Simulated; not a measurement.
# SnO2 (P4_2/mnm): La in place of Sn, part 3 of 3

Aim: put La in place of Sn into a supercell of SnO2 (P4_2/mnm) with 24 atoms, relax the atoms and find what it costs and how the neighbours respond, in several charge states.

DFT PBE, scalar-relativistic, plane waves, PAW. Earlier steps stand in the parts before.

### Step 8. Charge -1, atoms relaxed

The input, input.yaml:

```yaml
crystal:
  lattice:
    - [-4.8271903401, 4.8271903401, 0.0]
    - [-4.8271903401, -4.8271903401, 0.0]
    - [4.8271903401, 0.0, 6.4763045079]
  atoms:
    - { symbol: La, position: [0.625, 0.125, 0.25] }
    - { symbol: Sn, position: [0.8804259778, 0.3804259778, 0.7608519556] }
    - { symbol: Sn, position: [0.125, 0.625, 0.25] }
    - { symbol: Sn, position: [0.3695740222, 0.8695740222, 0.7391480444] }
    - { symbol: Sn, position: [-0.0036359916, 0.9963640084, -0.0072719832] }
    - { symbol: Sn, position: [0.2536359916, 0.2536359916, 0.5072719832] }
    - { symbol: Sn, position: [0.4971744694, 0.4971744694, -0.0056510612] }
    - { symbol: Sn, position: [0.7528255306, 0.7528255306, 0.5056510612] }
    - { symbol: O, position: [0.949776582, 0.125, 0.25] }
    - { symbol: O, position: [0.1762190099, 0.3730386524, 0.7460773047] }
    - { symbol: O, position: [0.4340396563, 0.625, 0.25] }
    - { symbol: O, position: [0.6801417052, 0.8769613476, 0.7539226953] }
    - { symbol: O, position: [0.300223418, 0.125, 0.25] }
    - { symbol: O, position: [0.5698582948, 0.3730386524, 0.7460773047] }
    - { symbol: O, position: [0.8159603437, 0.625, 0.25] }
    - { symbol: O, position: [0.0737809901, 0.8769613476, 0.7539226953] }
    - { symbol: O, position: [0.4828380017, 0.1895983574, -0.0343239966] }
    - { symbol: O, position: [0.7671619983, 0.473922354, 0.5343239966] }
    - { symbol: O, position: [0.0028242507, 0.696896058, 0.0056485014] }
    - { symbol: O, position: [0.2471757493, 0.9412475565, 0.4943514986] }
    - { symbol: O, position: [0.4828380017, 0.776077646, -0.0343239966] }
    - { symbol: O, position: [0.7671619983, 0.0604016426, 0.5343239966] }
    - { symbol: O, position: [0.0028242507, 0.3087524435, 0.0056485014] }
    - { symbol: O, position: [0.2471757493, 0.553103942, 0.4943514986] }
  host:
    lattice:
      - [4.8271903401, 0.0, 0.0]
      - [0.0, 4.8271903401, 0.0]
      - [0.0, 0.0, 3.238152254]
    atoms:
      - { symbol: Sn, position: [0.5, 0.5, 0.5] }
      - { symbol: Sn, position: [0.0, 0.0, 0.0] }
      - { symbol: O, position: [0.1934234765, 0.8065765235, 0.5] }
      - { symbol: O, position: [0.8065765235, 0.1934234765, 0.5] }
      - { symbol: O, position: [0.3065765235, 0.3065765235, 0.0] }
      - { symbol: O, position: [0.6934234765, 0.6934234765, 0.0] }
total_charge: -1
basis:
  ecutwfc: 420
  xc_grid: 2
kpoints:
  mp_grid: { grid: [3, 3, 3], shift: [0.0, 0.0, 0.0] }
hamiltonian:
  xc: pbe
scf:
  occupations: { method: gaussian, width: 0.02 }
output:
  forces: true
  stress: false
  eigenvalues: true
  charged_corrections:
    defect_position: [0.625, 0.125, 0.25]
    epsilon: [[14.0244, 0.0, 0.0], [0.0, 14.0244, 0.0], [0.0, 0.0, 10.8933]]
  write_density: true
  write_potential: true
  elf: true
  volumetric_format: npy
relax:
  adjacent_minimum: "off"
  f_tol: 0.03
  max_steps: 40
```

Launch:

```console
dft run input.yaml --threads 8 --pin off --max-ram 16384MiB --backend cpu --events-out ev --progress --plain --runs-dir out
```

The program printed, cut to the lines that bear on the results:

```text
Warning: RAYON_NUM_THREADS=8 ignored (pool sized by the plan → 8); use --threads N
[...]
Pseudopotentials: kind: paw
Pseudopotential: La, paw, valence charge 11, recommended cutoff 420 eV (normal), La.paw
Pseudopotential: Sn, paw, valence charge 14, recommended cutoff 420 eV (normal), Sn.paw
Pseudopotential: O, paw, valence charge 6, recommended cutoff 420 eV (normal), O.paw
Functional definition: PBE
[...]
Crystal: 24 atoms, lattice volume = 301.819 Å³
[...]
Fermi energy:    10.097066 eV
[...]
--- Forces (eV/Å), atoms counted from 1 ---
  atom   1  La     0.00000000    -0.00000000     0.00000000
  atom   2  Sn     0.00000000     0.00000000     0.00382169
  atom   3  Sn     0.00000000     0.00000000     0.00000000
  atom   4  Sn    -0.00000000     0.00000000    -0.00382169
  atom   5  Sn     0.00000000     0.00000000     0.01870401
  atom   6  Sn    -0.00000000     0.00000000    -0.01870401
  atom   7  Sn    -0.00000000     0.00000000    -0.00664775
  atom   8  Sn    -0.00000000     0.00000000     0.00664775
[...]
```

### Step 9. More of the same log: La_Sn, charge -1, atoms relaxed at the host's cell

Output, continued:

```text
  atom  18  O      0.00552063     0.00552063    -0.00713992
  atom  19  O     -0.00610084    -0.00610084    -0.00602713
  atom  20  O     -0.00610084    -0.00610084     0.00602713
  atom  21  O     -0.00552063    -0.00552063     0.00713992
  atom  22  O     -0.00552063    -0.00552063    -0.00713992
  atom  23  O      0.00610084     0.00610084    -0.00602713
  atom  24  O      0.00610084     0.00610084     0.00602713
  max |Σ_I F_I| component: 5.20e-18 eV/Å
--- Charged-cell corrections in eV (Makov–Payne, q = -1.000 e, ε = [14.024, 14.024, 10.893]) ---
  F (periodic)     = -57489.575648  (uncorrected; the corrections below are reported, never added to it)
  E_corr1          = +0.237371  (monopole, q²α_M/2ε̄L, of the cell on which ε is isotropic)
  F Makov-Payne    = -57489.338276  (F + E_corr1; no measured alignment; for a localised charge, not one spread in a band: unchecked)
  no potential alignment in this run, which stands beside a crystal: run the host's input off dft write-host-input, and read the two finished runs by dft place-levels (neither reads a slab, a wire or a sheet, whose cell leaves a vacuum)
--- Band table (eV; the first three rows and the last of 8) ---
  k-point 0: bands = ["-19.5910", "-11.9642", "-11.8314", "-11.7723", "-11.5749", "-11.5200", "-11.5013", "-11.4833", "-11.4757", "-11.4595", "-11.4017", "-11.3554", "-11.2779", "-11.2522", "-11.1204", "-11.0819", "-11.0644", "-11.0295", "-11.0236", "-10.9654", "-10.9642", "-10.9221", "-10.9130", "-10.9102", "-10.8750", "-10.8715", "-10.8644", "-10.8553", "-10.8549", "-10.8446", "-10.8427", "-10.8299", "-10.8275", "-10.8046", "-10.7882", "-10.7860", "-9.5203", "-8.4300", "-8.1569", "-8.0121", "-8.0049", "-7.9797", "-7.9603", "-7.8892", "-7.5562", "-7.4467", "-7.2697", "-7.2646", "-7.2584", "-6.6477", "-6.6193", "-6.0956", "-2.9845", "-2.9480", "-2.3761", "1.0889", "1.8128", "2.0406", "2.2554", "2.2869", "3.0419", "4.7977", "4.8205", "4.8920", "5.1146", "5.1778", "5.2561", "5.3140", "5.4887", "5.5017", "5.5646", "5.6571", "5.6668", "5.7197", "5.8792", "6.0236", "6.2811", "6.3512", "6.3611", "6.4919", "6.8654", "7.0411", "7.4142", "7.4446", "7.4452", "7.4931", "7.7122", "7.8411", "7.8542", "8.1159", "8.1419", "8.1779", "8.2218", "8.2235", "8.2325", "8.2568", "8.2758", "8.3272", "8.5937", "8.6085", "8.6929", "9.2239", "9.6183", "10.5560", "13.6107", "13.9901", "14.3169", "14.4567", "14.8688", "14.9257", "14.9522", "15.7172", "15.7356", "15.7702", "15.8657", "16.1036", "16.1199", "16.3102", "16.3194", "16.4030", "16.6295", "16.9384", "17.6003", "17.6341", "17.7742", "18.3935", "18.6385"]
  k-point 1: bands = ["-19.5909", "-11.8867", "-11.8363", "-11.7586", "-11.6888", "-11.6756", "-11.5676", "-11.5222", "-11.4645", "-11.3935", "-11.2955", "-11.2566", "-11.2439", "-11.1723", "-11.1047", "-11.0984", "-11.0682", "-11.0642", "-11.0389", "-11.0158", "-10.9196", "-10.9133", "-10.9117", "-10.9112", "-10.8795", "-10.8696", "-10.8621", "-10.8577", "-10.8515", "-10.8464", "-10.8415", "-10.8388", "-10.8305", "-10.8113", "-10.7881", "-10.7856", "-9.4288", "-8.9231", "-8.2371", "-8.0428", "-8.0348", "-7.9668", "-7.8808", "-7.6461", "-7.5773", "-7.3566", "-7.1513", "-6.9938", "-6.9487", "-6.8017", "-6.7656", "-6.4000", "-2.9934", "-2.9066", "-2.3772", "0.9582", "1.2053", "1.6121", "2.7331", "3.3374", "3.4068", "4.3146", "4.5629", "4.7751", "5.1290", "5.2135", "5.2516", "5.2798", "5.3761", "5.4952", "5.6939", "5.7286", "5.9635", "6.1026", "6.1338", "6.2084", "6.2974", "6.3099", "6.4356", "6.5630", "6.6608", "6.7301", "6.8253", "6.9414", "6.9651", "7.6333", "7.7016", "7.8567", "7.9393", "8.0025", "8.1111", "8.1980", "8.2107", "8.2164", "8.2228", "8.3218", "8.3914", "8.4447", "8.5252", "8.6567", "8.8253", "9.0449", "9.6267", "11.7823", "13.4326", "13.4941", "13.9515", "14.1040", "14.7904", "15.4058", "15.4605", "15.7047", "15.7701", "15.8697", "15.9859", "15.9887", "16.0853", "16.1978", "16.4355", "16.5292", "16.7488", "16.9384", "16.9451", "17.6231", "17.9828", "18.1391", "18.1858"]
  k-point 2: bands = ["-19.5906", "-11.9462", "-11.8779", "-11.7536", "-11.7067", "-11.6383", "-11.5723", "-11.5721", "-11.4336", "-11.3406", "-11.2482", "-11.2466", "-11.2098", "-11.1150", "-11.1045", "-11.1026", "-11.0690", "-11.0630", "-11.0398", "-11.0085", "-10.9213", "-10.9165", "-10.9108", "-10.9094", "-10.9003", "-10.8666", "-10.8604", "-10.8537", "-10.8471", "-10.8436", "-10.8419", "-10.8373", "-10.8283", "-10.8114", "-10.7892", "-10.7879", "-9.3628", "-8.7379", "-8.5899", "-8.4008", "-8.0876", "-7.9750", "-7.9279", "-7.7738", "-7.6326", "-7.4567", "-7.0105", "-6.9471", "-6.7450", "-6.6694", "-6.4799", "-6.3472", "-2.9674", "-2.9529", "-2.3768", "1.3698", "1.6347", "2.2098", "2.2784", "2.5380", "3.0986", "4.1221", "4.2386", "4.5930", "4.7773", "4.7786", "4.9313", "5.0237", "5.2883", "5.3212", "5.6701", "5.7193", "5.7487", "5.8536", "6.1453", "6.2650", "6.2966", "6.3240", "6.8672", "6.9900", "7.1139", "7.3690", "7.4683", "7.5281", "7.5376", "7.6540", "7.6761", "7.7653", "7.7842", "7.8859", "7.9259", "8.0092", "8.0161", "8.2202", "8.2467", "8.3082", "8.3591", "8.5513", "8.5637", "8.6669", "8.8583", "8.9698", "9.6375", "11.8134", "13.6565", "14.0256", "14.2295", "14.5823", "14.7589", "15.2802", "15.3303", "15.7063", "15.7550", "15.7730", "15.8760", "15.9365", "16.0924", "16.1185", "16.2780", "16.7095", "16.7115", "16.7592", "17.0234", "17.0658", "17.6524", "17.9481", "18.3675"]
  k-point 7: bands = ["-19.5902", "-11.9437", "-11.8641", "-11.8258", "-11.7131", "-11.6539", "-11.6020", "-11.5720", "-11.4251", "-11.2565", "-11.2451", "-11.2407", "-11.1627", "-11.1173", "-11.1068", "-11.0759", "-11.0631", "-11.0594", "-11.0292", "-10.9690", "-10.9647", "-10.9208", "-10.9175", "-10.9102", "-10.8957", "-10.8661", "-10.8609", "-10.8484", "-10.8484", "-10.8460", "-10.8459", "-10.8246", "-10.8147", "-10.8082", "-10.7890", "-10.7888", "-9.2776", "-8.7443", "-8.5696", "-8.5188", "-8.4867", "-8.2896", "-8.2438", "-7.7383", "-7.5068", "-6.9190", "-6.8833", "-6.8233", "-6.7385", "-6.5868", "-6.4516", "-6.1256", "-2.9745", "-2.9502", "-2.9274", "1.7927", "2.0280", "2.2167", "2.3898", "2.6439", "2.7013", "3.6640", "4.0752", "4.2020", "4.3612", "4.5332", "4.8557", "4.8875", "5.2515", "5.4293", "5.6884", "5.8005", "5.8093", "6.0513", "6.1085", "6.5462", "6.5804", "7.0635", "7.0870", "7.2879", "7.3134", "7.3171", "7.3763", "7.5464", "7.6139", "7.6882", "7.7393", "7.7868", "7.8421", "7.8645", "7.8730", "7.8981", "8.0592", "8.1595", "8.2627", "8.3226", "8.3494", "8.4260", "8.5072", "8.5569", "8.7013", "8.9116", "8.9697", "12.2429", "14.0870", "14.2789", "14.3415", "14.3883", "14.8485", "15.0104", "15.3135", "15.6089", "15.7100", "15.7424", "15.7542", "15.9526", "15.9747", "16.1162", "16.2090", "16.5846", "16.5981", "16.8411", "17.2470", "17.3384", "17.7174", "17.8173", "18.0818"]
--- Relaxed structure (5 steps of the walk, 5 accepted, 0 SCFs on fresh bases) ---
  F+E_penalty+E_count = -57489.57564787 eV   max|allowed force component| = 1.870e-2 eV/Å
  atoms:
    - { symbol: La, position: [0.6250000000000001, 0.125, 0.25] }
    - { symbol: Sn, position: [0.8792765782851762, 0.37927657828517636, 0.7585531565703527] }
    - { symbol: Sn, position: [0.125, 0.6250000000000001, 0.25] }
    - { symbol: Sn, position: [0.37072342171482375, 0.8707234217148239, 0.7414468434296474] }
    - { symbol: Sn, position: [-0.0002320637266171602, 0.999767936273383, -0.00046412745323398734] }
    - { symbol: Sn, position: [0.250232063726617, 0.250232063726617, 0.500464127453234] }
    - { symbol: Sn, position: [0.49563341932617944, 0.49563341932617944, -0.008733161347641311] }
    - { symbol: Sn, position: [0.7543665806738208, 0.7543665806738208, 0.5087331613476413] }
    - { symbol: O, position: [0.9474773550802083, 0.125, 0.25] }
    - { symbol: O, position: [0.1749643481180748, 0.37139627001055087, 0.7427925400211017] }
    - { symbol: O, position: [0.4343601932093956, 0.6250000000000001, 0.25] }
    - { symbol: O, position: [0.6821718080969732, 0.8786037299894494, 0.7572074599788984] }
    - { symbol: O, position: [0.30252264491979197, 0.125, 0.25] }
    - { symbol: O, position: [0.567828191903027, 0.3713962700105509, 0.7427925400211017] }
    - { symbol: O, position: [0.8156398067906045, 0.625, 0.25] }
    - { symbol: O, position: [0.07503565188192513, 0.8786037299894491, 0.7572074599788984] }
    - { symbol: O, position: [0.4826571630052246, 0.1906431727367109, -0.034685673989551025] }
    - { symbol: O, position: [0.7673428369947757, 0.47532884672626197, 0.534685673989551] }
    - { symbol: O, position: [0.0026540358997730533, 0.6952214566593707, 0.0053080717995459955] }
    - { symbol: O, position: [0.247345964100227, 0.9399133848598249, 0.494691928200454] }
    - { symbol: O, position: [0.4826571630052245, 0.7746711532737383, -0.034685673989551025] }
    - { symbol: O, position: [0.7673428369947757, 0.05935682726328917, 0.534685673989551] }
    - { symbol: O, position: [0.00265403589977297, 0.3100866151401753, 0.0053080717995459955] }
    - { symbol: O, position: [0.247345964100227, 0.5547785433406294, 0.494691928200454] }
```

It took 23 s on 8 threads of Arm Neoverse V1, shared host; peak memory 1.6 GiB.

Relaxation path:

| step | energy from step 1 (eV/cell) | largest force component (eV/Å) |
| --- | --- | --- |
| 1 | 0.0000 | 1.3516 |
| 2 | -0.0487 | 0.6127 |
| 3 | -0.0778 | 0.1333 |
| 4 | -0.0790 | 0.0184 |
| 5 | -0.0790 | 0.0187 |

Step 1 is the start. Step 5 solves the same geometry again.

The largest move, 0.04 Å, is shared by several atoms, Sn5 among them.

It ends with free energy -57489.576 eV, gap on the mesh 0.92 eV.

Density in a lattice plane of the grid's cell (edges 6.83 and 6.83 Å, at 0.250 of the third edge), which holds La and Sn and O.

Ten even steps from '0' (0.03 e/Å³) to '9' (13.73 e/Å³):
```
000000000000000000000000
000000000000000000000000
000000000000000000000000
000000000000000000000000
000000000000000000000000
012321000121100000012100
026962000244200000244200
027962000244200000244200
012321000121000000112100
000000000000000000000000
000000000000000000000000
000000000000000000000000
000000000000000000000000
000000000000000000000000
000000000000000000000000
100000111000011111000011
310001344200011111000244
310001344200011111000244
100000121000011111000012
000000000000000000000000
```
Columns run along the first of these edges and rows up along the second, over one cell in 24 and 20 even steps from the bottom left corner. Atoms in the plane (fractional): La at (0.62, 0.12), Sn at (0.12, 0.62), O at (0.95, 0.13), O at (0.43, 0.62), O at (0.30, 0.12), O at (0.82, 0.62).

ELF in the same plane.

Values, 12 rows by 12 columns:
```
0.05 0.02 0.02 0.06 0.11 0.03 0.03 0.12 0.12 0.03 0.03 0.11
0.04 0.08 0.08 0.04 0.04 0.12 0.07 0.02 0.02 0.07 0.13 0.04
0.13 0.23 0.22 0.13 0.44 0.78 0.66 0.13 0.13 0.66 0.78 0.45
0.20 0.03 0.03 0.19 0.75 0.66 0.77 0.28 0.27 0.78 0.65 0.77
0.20 0.03 0.03 0.19 0.74 0.65 0.78 0.28 0.27 0.78 0.65 0.77
0.13 0.22 0.22 0.13 0.44 0.77 0.65 0.13 0.13 0.65 0.77 0.44
0.04 0.08 0.08 0.04 0.04 0.14 0.08 0.02 0.02 0.08 0.14 0.04
0.06 0.02 0.02 0.06 0.12 0.03 0.03 0.14 0.14 0.03 0.03 0.12
0.67 0.14 0.14 0.66 0.77 0.28 0.45 0.85 0.84 0.46 0.26 0.77
0.77 0.35 0.36 0.76 0.73 0.54 0.69 0.42 0.41 0.70 0.54 0.74
0.78 0.34 0.36 0.75 0.73 0.54 0.69 0.39 0.39 0.70 0.54 0.72
0.68 0.14 0.15 0.67 0.77 0.28 0.46 0.85 0.85 0.46 0.27 0.78
```
Columns run along the first of these edges and rows up along the second, over one cell in 12 and 12 even steps from the bottom left corner. Atoms in the plane (fractional): La at (0.62, 0.12), Sn at (0.12, 0.62), O at (0.95, 0.13), O at (0.43, 0.62), O at (0.30, 0.12), O at (0.82, 0.62).

Both are smooth fields of the valence electrons: close to the nuclei they are not physical.

Outside the cores ELF peaks at 0.86 beside O, off the lines to its neighbours, 0.6 Å from O; 0.85 in the shell around O, 0.6 Å from O.

### Step 10. The neighbours

| state | neighbours of the first change (round the atom where it ends) | largest move from the ideal sites (Å) | cell moment (μB) | gap on the mesh (eV) |
| --- | --- | --- | --- | --- |
| ideal sites | 6 O at 2.09 Å |  | 0.00 |  |
| charge 0 | 2 O at 2.22, 4 O at 2.32 Å | 0.24 | -0.04 | none |
| charge -1 | 2 O at 2.20, 4 O at 2.33 Å | 0.25 | 0.00 | 0.92 |

### Step 11. Charge states against the Fermi level

dft place-levels adds the point-charge and alignment terms and sets the Fermi level at the host's valence top:

| charge | point-charge term (eV) | alignment (eV) | energy over the neutral state (eV) |
| --- | --- | --- | --- |
| 0 | 0.00 | 0.00 | 0.00 |
| -1 | 0.24 | -0.45 | 0.26 |

| Fermi level (eV) | lowest charge |
| --- | --- |
| 0.00 | 0 |
| 0.09 | 0 |
| 0.17 | 0 |
| 0.26 | 0 |
| 0.34 | -1 |
| 0.43 | -1 |
| 0.51 | -1 |
| 0.60 | -1 |
| 0.68 | -1 |

### Step 12. Outcome

What follows sums up all 3 parts.

```
                              quantity           value
             formation energy, neutral        -0.99 eV
                 largest move, neutral          0.24 Å
                              host gap         0.68 eV
transition levels over the valence top  (0/-1) 0.26 eV
```

What this shows: With atoms taken from and given to the elements' standard states, the neutral defect gains 0.99 eV; that is one limit of the chemical potentials, and it holds no correction for gases. A gain means that this limit lies outside the range in which the host is stable, or that the atom binds strongly. In the neutral cell the 6 nearest neighbours move out by 0.20 Å on average. With charge the mean shift is +0.19 Å at -1. Across the gap the lowest charge state goes 0 → -1. The program doubts the potential alignment. The levels are placed in the host's semilocal Kohn-Sham gap. A cell of 24 atoms is small: the defect feels its images, and no test of size was made. The electronic state reached may lie above the lowest one, which would shift these energies. Starting moments were lost in some runs. Spin–orbit coupling is left out.
